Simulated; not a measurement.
**C₂H₇AlS: a spread of methods and bases**

Aim: run C₂H₇AlS under a spread of inputs, and see what each costs and gives.

The runs use an electronic-structure code, Gaussian basis; the settings change from run to run.

### 1 The relaxed structure

The structure was relaxed beforehand with PBE0-D4 in a triple-zeta def2 set.

11 atoms, charge 0, spin multiplicity 1.

Atoms are counted from 1 here; the program's logs count them from 0.

Bond lengths: C1–C2 1.512 Å, C1–H5 1.094 Å, C1–H6 1.093 Å, C1–H7 1.095 Å, C2–Al3 1.965 Å, C2–S4 1.880 Å, C2–H8 1.089 Å, Al3–S4 2.464 Å, Al3–H9 1.587 Å, Al3–H10 1.586 Å, S4–H11 1.344 Å. Angles: C2–C1–H5 111.8°, C2–C1–H6 108.9°, C2–C1–H7 113.0°, H5–C1–H6 106.9°, H5–C1–H7 108.0°, H6–C1–H7 108.0°, C1–C2–Al3 121.6°, C1–C2–S4 108.6°, C1–C2–H8 112.1°, Al3–C2–S4 79.7°, Al3–C2–H8 120.4°, S4–C2–H8 106.7°, C2–Al3–S4 48.6°, C2–Al3–H9 118.5°, C2–Al3–H10 116.8°, S4–Al3–H9 108.1°, S4–Al3–H10 110.4°, H9–Al3–H10 124.6° and more.

### 2 wB97/STO-3G

This run has charge +1, multiplicity 2, atoms shaken by 0.15 Å, high accuracy.

Input file in.yaml:

```yaml
crystal:
  periodic: [false, false, false]
  atoms:
    - {symbol: C, position_ang: [-1.105471, 1.239839, -0.770654]}
    - {symbol: C, position_ang: [-0.327971, -0.351417, 0.040825]}
    - {symbol: Al, position_ang: [1.412025, -0.321090, 1.206778]}
    - {symbol: S, position_ang: [0.515081, -1.128080, -1.011359]}
    - {symbol: H, position_ang: [0.273193, 1.773904, -0.964687]}
    - {symbol: H, position_ang: [-1.200051, 2.097343, -0.146626]}
    - {symbol: H, position_ang: [-1.699060, 1.100155, -1.716063]}
    - {symbol: H, position_ang: [-1.456473, -0.432744, 0.585637]}
    - {symbol: H, position_ang: [1.141112, -1.734555, 2.157186]}
    - {symbol: H, position_ang: [2.189883, 0.645494, 0.955140]}
    - {symbol: H, position_ang: [-0.117297, -2.389953, -0.486072]}
basis:
  gaussian: {orbitals: STO-3G}
total_charge: 1
magnetization: {spin_polarized: true, initial_magnetization: 1}
hamiltonian: {xc: {name: wB97}}
accuracy: high
```

The run is started by

```console
$ dft run in.yaml --threads 2 --pin off --events-out ev --progress --plain --max-ram 4352MiB
```

Standard output:

```text
Functional definition: wB97
  name "wB97"
  cite "Chai & Head-Gordon, J. Chem. Phys. 128, 084106 (2008) doi:10.1063/1.2834918"
  cite "Becke, J. Chem. Phys. 107, 8554 (1997) doi:10.1063/1.475007"
  parameter omega = 0.4/bohr
  parameter cx1 = 1.13116
  parameter cx2 = -2.74915
  parameter cx3 = 12.0900
  parameter cx4 = -5.71642
  parameter css1 = -2.55352
  parameter css2 = 11.8926
  parameter css3 = -26.9452
  parameter css4 = 17.0927
  parameter cos1 = 3.99051
  parameter cos2 = -17.0066
  parameter cos3 = 1.07292
  parameter cos4 = 8.88211
  # The coefficients of nought are those of the uniform gas.
  exchange = spin_sum(e_x_unif_sr(omega)*poly(b97_u_x, 1, cx1, cx2, cx3, cx4)) + exact_x_lr(omega)
  correlation = spin_sum(e_c_pw_same_spin*poly(b97_u_same, 1, css1, css2, css3, css4))
      + integral(e_c_pw_opposite_spin*poly(b97_u_opposite, 1, cos1, cos2, cos3, cos4))
723 factors; integrals over basis functions are off by at most 1.0e-8 eV
341 factors; integrals over basis functions are off by at most 1.5e-9 eV
mean field evaluation 1: about -19378.4764 eV, gradient 1.4e1 eV
mean field evaluation 2: about -19379.9329 eV, gradient 6.2e0 eV
mean field evaluation 4: about -19380.1967 eV, gradient 7.3e-1 eV
mean field evaluation 8: about -19380.0373 eV, gradient 7.2e-2 eV
mean field evaluation 16: about -19380.0377 eV, gradient 4.1e-4 eV
mean field evaluation 32: about -19380.0377 eV, gradient 1.4e-7 eV
mean field -19380.03767286 eV, -712.2032482163 hartree, gradient 3.7e-8 eV, S^2 0.754305; 2 other end points of the search recorded, 0 dependent functions left out
reference -19380.03767213 eV, -712.2032481896 hartree; 24, 23 occupied and 11, 12 virtual orbitals, 723 factors
Total energy: -19380.03767213 eV, -712.2032481896 hartree
```

Run time: 19 s. Hardware: 2 threads of Arm Neoverse V1, shared host; peak memory 0.72 GiB.

⟨S²⟩ 0.754.

### 3 B3LYP5/def2-TZVP

This run has unrestricted orbitals, high accuracy.

Input file in.yaml:

```yaml
crystal:
  periodic: [false, false, false]
  atoms:
    - {symbol: C, position_ang: [-0.714880, 1.194087, -0.650276]}
    - {symbol: C, position_ang: [-0.490596, -0.109062, 0.083763]}
    - {symbol: Al, position_ang: [1.135613, -0.428638, 1.138947]}
    - {symbol: S, position_ang: [0.423449, -1.291227, -1.056383]}
    - {symbol: H, position_ang: [0.227538, 1.646392, -0.972096]}
    - {symbol: H, position_ang: [-1.193260, 1.904665, 0.029069]}
    - {symbol: H, position_ang: [-1.354759, 1.084175, -1.531732]}
    - {symbol: H, position_ang: [-1.427396, -0.594389, 0.353213]}
    - {symbol: H, position_ang: [1.146777, -1.639276, 2.165147]}
    - {symbol: H, position_ang: [2.315849, 0.616332, 0.966468]}
    - {symbol: H, position_ang: [-0.003036, -2.439958, -0.505418]}
basis:
  gaussian: {orbitals: def2-TZVP}
magnetization: {spin_polarized: true, initial_magnetization: 0}
hamiltonian: {xc: {name: B3LYP5}}
accuracy: high
```

The command is unchanged.

Standard output, cut to the lines that bear on the results:

```text
Functional definition: B3LYP5
  name "B3LYP5"
  cite "Stephens, Devlin, Chabalowski & Frisch, J. Phys. Chem. 98, 11623 (1994) doi:10.1021/j100096a001"
  cite "Becke, Phys. Rev. A 38, 3098 (1988) doi:10.1103/PhysRevA.38.3098"
  cite "Lee, Yang & Parr, Phys. Rev. B 37, 785 (1988) doi:10.1103/PhysRevB.37.785"
  cite "Vosko, Wilk & Nusair, Can. J. Phys. 58, 1200 (1980) doi:10.1139/p80-159"
[...]
3364 factors; integrals over basis functions are off by at most 4.1e-9 eV
[...]
mean field -19617.97536996 eV, -720.9472973046 hartree, gradient 2.4e-8 eV, S^2 0.000000; 0 other end points of the search recorded, 0 dependent functions left out
reference -19617.97541475 eV, -720.9472989509 hartree; 24, 24 occupied and 154, 154 virtual orbitals, 3364 factors
Total energy: -19617.97541475 eV, -720.9472989509 hartree
```

Run time: 22 s. Hardware: 2 threads of Arm Neoverse V1, shared host; peak memory 1.2 GiB.

⟨S²⟩ 0.000.

### 4 r2SCAN0/def2-TZVPD

Options: atoms shaken by 0.15 Å, D3(BJ) with three-body dispersion.

Input file in.yaml:

```yaml
crystal:
  periodic: [false, false, false]
  atoms:
    - {symbol: C, position_ang: [-0.769378, 1.220849, -0.952677]}
    - {symbol: C, position_ang: [-0.493843, -0.322013, 0.267724]}
    - {symbol: Al, position_ang: [0.880719, -0.583857, 0.893078]}
    - {symbol: S, position_ang: [0.179004, -1.433673, -1.220401]}
    - {symbol: H, position_ang: [0.232090, 1.924475, -0.992859]}
    - {symbol: H, position_ang: [-1.349435, 1.850332, 0.145427]}
    - {symbol: H, position_ang: [-1.259944, 0.827088, -1.457675]}
    - {symbol: H, position_ang: [-1.419183, -0.738632, 0.345576]}
    - {symbol: H, position_ang: [1.103052, -1.602458, 2.316568]}
    - {symbol: H, position_ang: [2.678257, 0.722867, 1.385350]}
    - {symbol: H, position_ang: [-0.047744, -2.279654, -0.526572]}
basis:
  gaussian: {orbitals: def2-TZVPD}
hamiltonian: {xc: {name: r2SCAN0}, dispersion: d3bjatm}
```

Same command.

Standard output, cut to the lines that bear on the results:

```text
Functional definition: r2SCAN0
  name "r2SCAN0"
  cite "Bursch, Neugebauer, Ehlert & Grimme, J. Chem. Phys. 156, 134105 (2022) doi:10.1063/5.0086040"
  cite "Furness, Kaplan, Ning, Perdew & Sun, J. Phys. Chem. Lett. 11, 8208 (2020) doi:10.1021/acs.jpclett.0c02405"
  cite "Furness, Kaplan, Ning, Perdew & Sun, J. Phys. Chem. Lett. 11, 9248 (2020) doi:10.1021/acs.jpclett.0c03077"
  parent r2scan
[...]
1314 factors; their error is unknown
[...]
mean field -19606.87675789 eV, -720.5394308342 hartree, gradient 1.6e-5 eV, S^2 0.000000; 0 other end points of the search recorded, 0 dependent functions left out
reference -19606.87677812 eV, -720.5394315775 hartree; 24, 24 occupied and 202, 202 virtual orbitals, 1314 factors
Total energy: -19606.96672387 eV, -720.5427370228 hartree
```

Run time: 9 s. Hardware: 2 threads of Arm Neoverse V1, shared host.

### 5 CCSD/aug-cc-pVDZ

Set apart from the defaults: high accuracy.

Input file in.yaml:

```yaml
crystal:
  periodic: [false, false, false]
  atoms:
    - {symbol: C, position_ang: [-0.714880, 1.194087, -0.650276]}
    - {symbol: C, position_ang: [-0.490596, -0.109062, 0.083763]}
    - {symbol: Al, position_ang: [1.135613, -0.428638, 1.138947]}
    - {symbol: S, position_ang: [0.423449, -1.291227, -1.056383]}
    - {symbol: H, position_ang: [0.227538, 1.646392, -0.972096]}
    - {symbol: H, position_ang: [-1.193260, 1.904665, 0.029069]}
    - {symbol: H, position_ang: [-1.354759, 1.084175, -1.531732]}
    - {symbol: H, position_ang: [-1.427396, -0.594389, 0.353213]}
    - {symbol: H, position_ang: [1.146777, -1.639276, 2.165147]}
    - {symbol: H, position_ang: [2.315849, 0.616332, 0.966468]}
    - {symbol: H, position_ang: [-0.003036, -2.439958, -0.505418]}
basis:
  gaussian: {orbitals: aug-cc-pVDZ}
hamiltonian: {xc: {name: HF}}
correlation: {method: ccsd}
accuracy: high
```

Same command.

Standard output, cut to the lines that bear on the results:

```text
Functional definition: HF
  name "HF"
  cite "Fock, Z. Phys. 61, 126 (1930) doi:10.1007/BF01340294"
  parent pbe
[...]
3271 factors; integrals over basis functions are off by at most 3.7e-9 eV
[...]
mean field -19571.83233887 eV, -719.2515721889 hartree, gradient 2.4e-8 eV, S^2 0.000000; 0 other end points of the search recorded, 0 dependent functions left out
12 core orbitals not correlated: weight in the atoms' cores, before any rotation towards them, 1.000 or more for the frozen orbitals, at most 0.000 for the correlated occupied ones
reference -19571.83233887 eV, -719.2515721889 hartree; 12, 12 occupied and 139, 139 virtual orbitals, 3271 factors
second order -14.21862930 eV of doubles, -0.00000000 eV of singles
cycle   1  -15.25227793 eV  change    -1.0e0 eV  update   9.3e-2
[...]
cycle  21  -15.79873147 eV  change    1.4e-9 eV  update   2.2e-9
Total energy: -19587.63107033 eV, -719.8321648615 hartree
```

Run time: 52 s. Hardware: 2 threads of Arm Neoverse V1, shared host; peak memory 3 GiB.

T1 0.012.

### 6 wB97M-V/6-31++G**

Options: multiplicity 3.

in.yaml, as its differences from that of step 5:

```diff
@@ -15,5 +15,5 @@
 basis:
-  gaussian: {orbitals: aug-cc-pVDZ}
-hamiltonian: {xc: {name: HF}}
-correlation: {method: ccsd}
-accuracy: high
+  gaussian: {orbitals: "6-31++G**"}
+magnetization: {spin_polarized: true, initial_magnetization: 2}
+hamiltonian: {xc: {name: wB97M-V}}
+output: {forces: true}
```

Same command.

Standard output:

```text
Functional definition: wB97M-V
  name "wB97M-V"
  cite "Mardirossian & Head-Gordon, J. Chem. Phys. 144, 214110 (2016) doi:10.1063/1.4952647"
  cite "Becke, J. Chem. Phys. 107, 8554 (1997) doi:10.1063/1.475007"
  cite "Vydrov & Van Voorhis, J. Chem. Phys. 133, 244103 (2010) doi:10.1063/1.3521275"
  # Of w^i u^j: cxij and so on, Table III.
  parameter omega = 0.3/bohr
  parameter cx = 0.15
  parameter cx01 = 1.007
  parameter cx10 = 0.259
  parameter css00 = 0.443
  parameter css04 = -1.437
  parameter css10 = -4.535
  parameter css20 = -3.390
  parameter css43 = 4.278
  parameter cos00 = 1.000
  parameter cos10 = 1.358
  parameter cos20 = 2.924
  parameter cos21 = -8.812
  parameter cos60 = -1.390
  parameter cos61 = 9.142
  parameter b = 6.0
  parameter c = 0.01
  gx(w, u) = 1 - cx + cx01*u + cx10*w
  gss(w, u) = css00 + css04*u^4 + css10*w + css20*w^2 + css43*w^4*u^3
  gos(w, u) = cos00 + cos10*w + (cos20 + cos21*u)*w^2 + (cos60 + cos61*u)*w^6
  exchange = spin_sum(e_x_unif_sr(omega)*gx(b97_w, b97_u_x)) + cx*exact_x_sr(omega) + exact_x_lr(omega)
  correlation = spin_sum(e_c_pw_mod_same_spin*gss(b97_w, b97_u_same))
      + integral(e_c_pw_mod_opposite_spin*gos(b97_w_opposite, b97_u_opposite)) + vv10(b, c)
1114 factors; integrals over basis functions are off by at most 7.9e-4 eV
333 factors; integrals over basis functions are off by at most 1.7e-5 eV
mean field evaluation 1: about -19605.0683 eV, gradient 3.6e1 eV
mean field evaluation 2: about -19605.0084 eV, gradient 3.6e1 eV
mean field evaluation 4: about -19611.7919 eV, gradient 2.1e0 eV
mean field evaluation 8: about -19611.9642 eV, gradient 4.5e-1 eV
mean field evaluation 16: about -19611.9869 eV, gradient 3.2e-2 eV
mean field evaluation 32: about -19611.9871 eV, gradient 1.4e-3 eV
mean field evaluation 64: about -19611.0840 eV, gradient 3.4e0 eV
mean field -19611.98714146 eV, -720.7272339663 hartree, gradient 1.4e-5 eV, S^2 2.006124; 6 other end points of the search recorded, 0 dependent functions left out
the calculation of the forces begins
reference -19611.98722358 eV, -720.7272369841 hartree; 25, 23 occupied and 101, 103 virtual orbitals, 1114 factors
Total energy: -19611.98722358 eV, -720.7272369841 hartree
Atom 0 at    -0.714880     1.194087    -0.650276 Å, force     0.505887     0.722454     0.960818 eV/Å
Atom 1 at    -0.490596    -0.109062     0.083763 Å, force    -3.315034     0.497452    -1.090932 eV/Å
Atom 2 at     1.135613    -0.428638     1.138947 Å, force     1.479347    -0.187549     1.059969 eV/Å
Atom 3 at     0.423449    -1.291227    -1.056383 Å, force     2.507292    -0.828777    -2.648785 eV/Å
Atom 4 at     0.227538     1.646392    -0.972096 Å, force     0.089887    -0.025620    -0.143394 eV/Å
Atom 5 at    -1.193260     1.904665     0.029069 Å, force    -0.033754     0.094296    -0.114367 eV/Å
Atom 6 at    -1.354759     1.084175    -1.531732 Å, force    -0.050869    -0.335875     0.019667 eV/Å
Atom 7 at    -1.427396    -0.594389     0.353213 Å, force    -0.138428    -0.013292     1.096661 eV/Å
Atom 8 at     1.146777    -1.639276     2.165147 Å, force    -0.082729     0.152217    -0.115409 eV/Å
Atom 9 at     2.315849     0.616332     0.966468 Å, force    -0.181393    -0.031763     0.044513 eV/Å
Atom 10 at    -0.003036    -2.439958    -0.505418 Å, force    -0.780206    -0.043544     0.931259 eV/Å
Dipole moment:    -0.348029     0.159595    -0.008093 e Å
```

Wall time 55 s (2 threads of Arm Neoverse V1, shared host); peak memory 0.61 GiB.

Largest force 3.740 eV/Å, dipole 1.84 D, ⟨S²⟩ 2.006.

[end of part 1 of 2]
